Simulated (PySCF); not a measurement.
# How the numerical set-up moves the result for RbAl, part 2 of 2

PySCF 2.14.0; each run moves one setting of the base script, with the edits that it forces.

## (5) Cartesian functions on

Variant 3 changes Cartesian functions: off → on.

File input.py:

```python
from pyscf import gto, dft

mol = gto.M(
    atom='Rb 0 0 0; Al 0 0 3.255',
    basis='jorge-dzp-dkh',
    charge=0,
    spin=0,
    symmetry=True,
    cart=True,
    verbose=4,
)
mf = dft.RKS(mol, xc='pw6b95')
mf = mf.sfx2c1e()
mf.kernel()
mf.analyze()
print('orbital energies (hartree):', mf.mo_energy[..., max(0, mol.nelec[1]-3):mol.nelec[0]+3].round(4))
```

Command:

```sh
OMP_NUM_THREADS=1 python input.py
```

Output:

```text
WARN: This version does not support symmetry Coov for cartesian GTO basis. Its subgroup C2v is used

PySCF version 2.14.0

[INPUT] verbose = 4
[INPUT] num. atoms = 2
[INPUT] num. electrons = 50
[INPUT] charge = 0
[INPUT] spin (= nelec alpha-beta = 2S) = 0
[INPUT] symmetry True subgroup None
[INPUT] Mole.unit = angstrom
[INPUT] Cartesian GTO integrals (6d 10f)
[INPUT] Symbol           X                Y                Z      unit          X                Y                Z       unit  Magmom
[INPUT]  1 Rb     0.000000000000   0.000000000000   0.000000000000 AA    0.000000000000   0.000000000000   0.000000000000 Bohr   0.0
[INPUT]  2 Al     0.000000000000   0.000000000000   3.255000000000 AA    0.000000000000   0.000000000000   6.151058535459 Bohr   0.0

nuclear repulsion = 78.1979227196682
point group symmetry = Coov, use subgroup C2v
symmetry origin: [0.         0.         1.59927522]
symmetry axis x: [1. 0. 0.]
symmetry axis y: [0. 1. 0.]
symmetry axis z: [0. 0. 1.]
num. orbitals of irrep A1 = 34
num. orbitals of irrep A2 = 3
num. orbitals of irrep B1 = 13
num. orbitals of irrep B2 = 13
number of shells = 28
number of NR pGTOs = 145
number of NR cGTOs = 63
basis = jorge-dzp-dkh
ecp = {}

******** <class 'pyscf.x2c.sfx2c1e.sfX2C1eSymAdaptedRKS'> ********
method = sfX2C1eSymAdaptedRKS
initial guess = minao
damping factor = 0
level_shift factor = 0
DIIS = <class 'pyscf.scf.diis.CDIIS'>
diis_start_cycle = 1
diis_space = 8
diis_damp = 0
SCF conv_tol = 1e-09
SCF conv_tol_grad = None
SCF max_cycles = 50
direct_scf = True
direct_scf_tol = 1e-13
XC library pyscf.dft.libxc version 7.0.0
    S. Lehtola, C. Steigemann, M. J.T. Oliveira, and M. A.L. Marques.,  SoftwareX 7, 1–5 (2018)
XC functionals = pw6b95
    Y. Zhao and D. G. Truhlar.,  J. Phys. Chem. A 109, 5656 (2005)
radial grids:
    Treutler-Ahlrichs [JCP 102, 346 (1995); DOI:10.1063/1.469408] (M4) radial grids

becke partition: Becke, JCP 88, 2547 (1988); DOI:10.1063/1.454033
pruning grids: <function nwchem_prune>
grids dens level: 3
symmetrized grids: True
atomic radii adjust function: <function treutler_atomic_radii_adjust>
small_rho_cutoff = 0

******** <class 'pyscf.x2c.sfx2c1e.SpinFreeX2CHelper'> ********
approx = 1e
xuncontract = 1
Freeze 0 electrons in irreps []
    50 free electrons in irreps A1 A2 B1 B2
Set gradient conv threshold to 3.16228e-05
Initial guess from minao.
tot grids = 41096
init E= -3225.02395481922
HOMO (A1) = -0.099655246648739  LUMO (B2) = -0.0836639092298199  gap/eV = 0.43515
cycle= 1 E= -3225.08152129586  delta_E= -0.0576  |g|= 0.0737  |ddm|= 1.71
HOMO (A1) = -0.113628210673342  LUMO (B2) = -0.0642584494022387  gap/eV = 1.34342
cycle= 2 E= -3225.08272312244  delta_E= -0.0012  |g|= 0.0339  |ddm|= 0.231
HOMO (A1) = -0.108227230758949  LUMO (B2) = -0.055551864947244  gap/eV = 1.43337
cycle= 3 E= -3225.08296649202  delta_E= -0.000243  |g|= 0.0147  |ddm|= 0.178
HOMO (A1) = -0.111110862743296  LUMO (B2) = -0.0591769260882415  gap/eV = 1.41319
cycle= 4 E= -3225.08311156253  delta_E= -0.000145  |g|= 0.0072  |ddm|= 0.092
HOMO (A1) = -0.110172995864197  LUMO (B2) = -0.0577846779443263  gap/eV = 1.42556
cycle= 5 E= -3225.08314713068  delta_E= -3.56e-05  |g|= 0.000556  |ddm|= 0.0291
HOMO (A1) = -0.11009820390711  LUMO (B2) = -0.0576652836050258  gap/eV = 1.42677
cycle= 6 E= -3225.08314739188  delta_E= -2.61e-07  |g|= 0.000104  |ddm|= 0.0051
HOMO (A1) = -0.110088582699378  LUMO (B2) = -0.0576527994038543  gap/eV = 1.42685
cycle= 7 E= -3225.0831473987  delta_E= -6.82e-09  |g|= 3.54e-05  |ddm|= 0.000601
HOMO (A1) = -0.110081322655634  LUMO (B2) = -0.057642521181883  gap/eV = 1.42693
cycle= 8 E= -3225.08314740011  delta_E= -1.41e-09  |g|= 5.48e-06  |ddm|= 0.000369
HOMO (A1) = -0.110081968781975  LUMO (B2) = -0.057643671065069  gap/eV = 1.42692
cycle= 9 E= -3225.08314740015  delta_E= -4.55e-11  |g|= 6.41e-07  |ddm|= 5.73e-05
HOMO (A1) = -0.110081952646237  LUMO (B2) = -0.0576436519479415  gap/eV = 1.42692
Extra cycle  E= -3225.08314740016  delta_E= -2.73e-12  |g|= 1.98e-07  |ddm|= 1.08e-05
converged SCF energy = -3225.08314740016
**** SCF Summaries ****
Total Energy =                       -3225.083147400156122
Nuclear Repulsion Energy =              78.197922719668213
One-electron Energy =                -4627.124729467952420
Two-electron Energy =                 1323.843659348127858
Two-electron Coulomb Energy =         1445.657334637853410
DFT Exchange-Correlation Energy =     -121.813675289725637
HOMO-LUMO gap [eV] =                     1.426918842534163
Wave-function symmetry = A1
occupancy for each irrep:     A1   A2   B1   B2
                              14    1    5    5
**** MO energy ****
MO #1 (A1 #1), energy= -554.818811052498 occ= 2
MO #2 (A1 #2), energy= -74.7544977227365 occ= 2
MO #3 (A1 #3), energy= -66.2615675071697 occ= 2
MO #4 (B1 #1), energy= -66.2614986334656 occ= 2
MO #5 (B2 #1), energy= -66.2614986334718 occ= 2
MO #6 (A1 #4), energy= -56.4538804321382 occ= 2
MO #7 (A1 #5), energy= -11.3468142798615 occ= 2
MO #8 (A1 #6), energy= -8.59215515029018 occ= 2
MO #9 (B1 #2), energy= -8.5920586236982 occ= 2
MO #10 (B2 #2), energy= -8.59205862370008 occ= 2
MO #11 (A1 #7), energy= -4.21576417041218 occ= 2
MO #12 (A2 #1), energy= -4.0264789432309 occ= 2
MO #13 (A1 #8), energy= -4.02647886167266 occ= 2
MO #14 (B1 #3), energy= -4.02638050502145 occ= 2
MO #15 (B2 #3), energy= -4.026380505027 occ= 2
MO #16 (A1 #9), energy= -4.02634648094101 occ= 2
MO #17 (B1 #4), energy= -2.72897929343476 occ= 2
MO #18 (B2 #4), energy= -2.72897929343196 occ= 2
MO #19 (A1 #10), energy= -2.72212921064192 occ= 2
MO #20 (A1 #11), energy= -1.26765527969497 occ= 2
MO #21 (B1 #5), energy= -0.640340942321618 occ= 2
MO #22 (B2 #5), energy= -0.640340942340149 occ= 2
MO #23 (A1 #12), energy= -0.639226010198826 occ= 2
MO #24 (A1 #13), energy= -0.300655393909791 occ= 2
MO #25 (A1 #14), energy= -0.110081952646237 occ= 2
MO #26 (B1 #6), energy= -0.0576436519202517 occ= 0
MO #27 (B2 #6), energy= -0.0576436519479415 occ= 0
MO #28 (A1 #15), energy= -0.0362384648155636 occ= 0
MO #29 (B1 #7), energy= -0.00244033120449672 occ= 0
MO #30 (B2 #7), energy= -0.00244033119484754 occ= 0
MO #31 (A1 #16), energy= 0.00158093399108616 occ= 0
MO #32 (A1 #17), energy= 0.0297538566338948 occ= 0
MO #33 (B1 #8), energy= 0.0403292876434804 occ= 0
MO #34 (B2 #8), energy= 0.0403292876473103 occ= 0
MO #35 (A1 #18), energy= 0.0560185969058196 occ= 0
MO #36 (A1 #19), energy= 0.189387922611683 occ= 0
MO #37 (B1 #9), energy= 0.230636362138846 occ= 0
MO #38 (B2 #9), energy= 0.230636362150126 occ= 0
MO #39 (A1 #20), energy= 0.244633508833195 occ= 0
MO #40 (B1 #10), energy= 0.280143418633063 occ= 0
MO #41 (B2 #10), energy= 0.280143418649413 occ= 0
MO #42 (A1 #21), energy= 0.306509227243084 occ= 0
MO #43 (A2 #2), energy= 0.30834570120552 occ= 0
MO #44 (A1 #22), energy= 0.308349177347871 occ= 0
MO #45 (A1 #23), energy= 0.335033888855197 occ= 0
MO #46 (A2 #3), energy= 0.335034126371297 occ= 0
MO #47 (B1 #11), energy= 0.383184271879465 occ= 0
MO #48 (B2 #11), energy= 0.383184271888531 occ= 0
MO #49 (A1 #24), energy= 0.45953336318619 occ= 0
MO #50 (A1 #25), energy= 0.909525535105922 occ= 0
MO #51 (A1 #26), energy= 0.983022895105144 occ= 0
MO #52 (B1 #12), energy= 1.56561121358284 occ= 0
MO #53 (B2 #12), energy= 1.56561121358681 occ= 0
MO #54 (A1 #27), energy= 1.60710764860328 occ= 0
MO #55 (A1 #28), energy= 7.59381040809785 occ= 0
MO #56 (A1 #29), energy= 10.6376599965902 occ= 0
MO #57 (B1 #13), energy= 20.4382132764494 occ= 0
MO #58 (B2 #13), energy= 20.4382132764442 occ= 0
MO #59 (A1 #30), energy= 20.4997985082425 occ= 0
MO #60 (A1 #31), energy= 66.6918298097928 occ= 0
MO #61 (A1 #32), energy= 67.4961398925487 occ= 0
MO #62 (A1 #33), energy= 353.386816222943 occ= 0
MO #63 (A1 #34), energy= 1221.27574039648 occ= 0
 ** Mulliken pop on meta-lowdin orthogonal AOs  **
 ** Mulliken pop  **
pop of  0 Rb 1s           1.99826
pop of  0 Rb 2s           1.74941
pop of  0 Rb 3s           1.17339
pop of  0 Rb 4s           1.97627
pop of  0 Rb 5s           0.66191
pop of  0 Rb 6s           0.00615
pop of  0 Rb 7s           0.00499
pop of  0 Rb 8s           0.00009
pop of  0 Rb 2px          2.00000
pop of  0 Rb 2py          2.00000
pop of  0 Rb 2pz          2.00000
pop of  0 Rb 3px          1.99999
pop of  0 Rb 3py          1.99999
pop of  0 Rb 3pz          1.99994
pop of  0 Rb 4px          1.99972
pop of  0 Rb 4py          1.99972
pop of  0 Rb 4pz          1.99907
pop of  0 Rb 5px          0.00008
pop of  0 Rb 5py          0.00008
pop of  0 Rb 5pz          0.00396
pop of  0 Rb 6px          0.00002
pop of  0 Rb 6py          0.00002
pop of  0 Rb 6pz          0.00073
pop of  0 Rb 7px          0.00006
pop of  0 Rb 7py          0.00006
pop of  0 Rb 7pz          0.00111
pop of  0 Rb 3dxx         1.73344
pop of  0 Rb 3dxy         1.99997
pop of  0 Rb 3dxz         1.99997
pop of  0 Rb 3dyy         1.73344
pop of  0 Rb 3dyz         1.99997
pop of  0 Rb 3dzz         1.73341
pop of  0 Rb 4dxx         0.00059
pop of  0 Rb 4dxy         0.00003
pop of  0 Rb 4dxz         0.00010
pop of  0 Rb 4dyy         0.00059
pop of  0 Rb 4dyz         0.00010
pop of  0 Rb 4dzz         0.00375
pop of  1 Al 1s           1.99999
pop of  1 Al 2s           1.99983
pop of  1 Al 3s           1.94888
pop of  1 Al 4s           0.00314
pop of  1 Al 5s           0.00073
pop of  1 Al 6s           0.00038
pop of  1 Al 7s           0.00010
pop of  1 Al 2px          1.99990
pop of  1 Al 2py          1.99990
pop of  1 Al 2pz          1.99996
pop of  1 Al 3px          0.00011
pop of  1 Al 3py          0.00011
pop of  1 Al 3pz          1.25553
pop of  1 Al 4px          0.00003
pop of  1 Al 4py          0.00003
pop of  1 Al 4pz          0.00458
pop of  1 Al 5px          0.00000
pop of  1 Al 5py          0.00000
pop of  1 Al 5pz          0.00215
pop of  1 Al 3dxx         0.00114
pop of  1 Al 3dxy         0.00000
pop of  1 Al 3dxz         0.00002
pop of  1 Al 3dyy         0.00114
pop of  1 Al 3dyz         0.00002
pop of  1 Al 3dzz         0.00196
 ** Mulliken atomic charges  **
charge of    0Rb =      0.21963
charge of    1Al =     -0.21963
Dipole moment(X, Y, Z, Debye):  0.00000,  0.00000, -3.72158
orbital energies (hartree): [-0.6392 -0.3007 -0.1101 -0.0576 -0.0576 -0.0362]
```

Run time: 4.4 s. Hardware: 1 thread of Arm Neoverse V1, shared host.

Result: E(SCF) = -3225.083147 Eh (-0.1963 eV from the base), 9 cycles, μ = 3.72 D.

## (6) Comparison

The summary covers parts 1 to 2.

```
                                run  E(SCF) (hartree)  from base (eV)  cycles  gap (eV)  SCF dipole (D)  functions
                               base      -3225.075933               0       9      1.42            3.71         60
                jorge-dzp (X2C off)      -3183.674605  not comparable       9      1.39            3.93         60
crenbl (core potential on, X2C off)        -25.977489  not comparable      24      1.41            3.74         36
             Cartesian functions on      -3225.083147         -0.1963       9      1.43            3.72         63
```

Wall time on 1 thread of Arm Neoverse V1, shared host, start-up included: base 4.2 s; jorge-dzp (X2C off) 4.1 s; crenbl (core potential on, X2C off) 3.5 s; Cartesian functions on 4.4 s.

Total energies from different bases, Hamiltonians or methods carry different errors, so properties are taken as differences within one set-up.
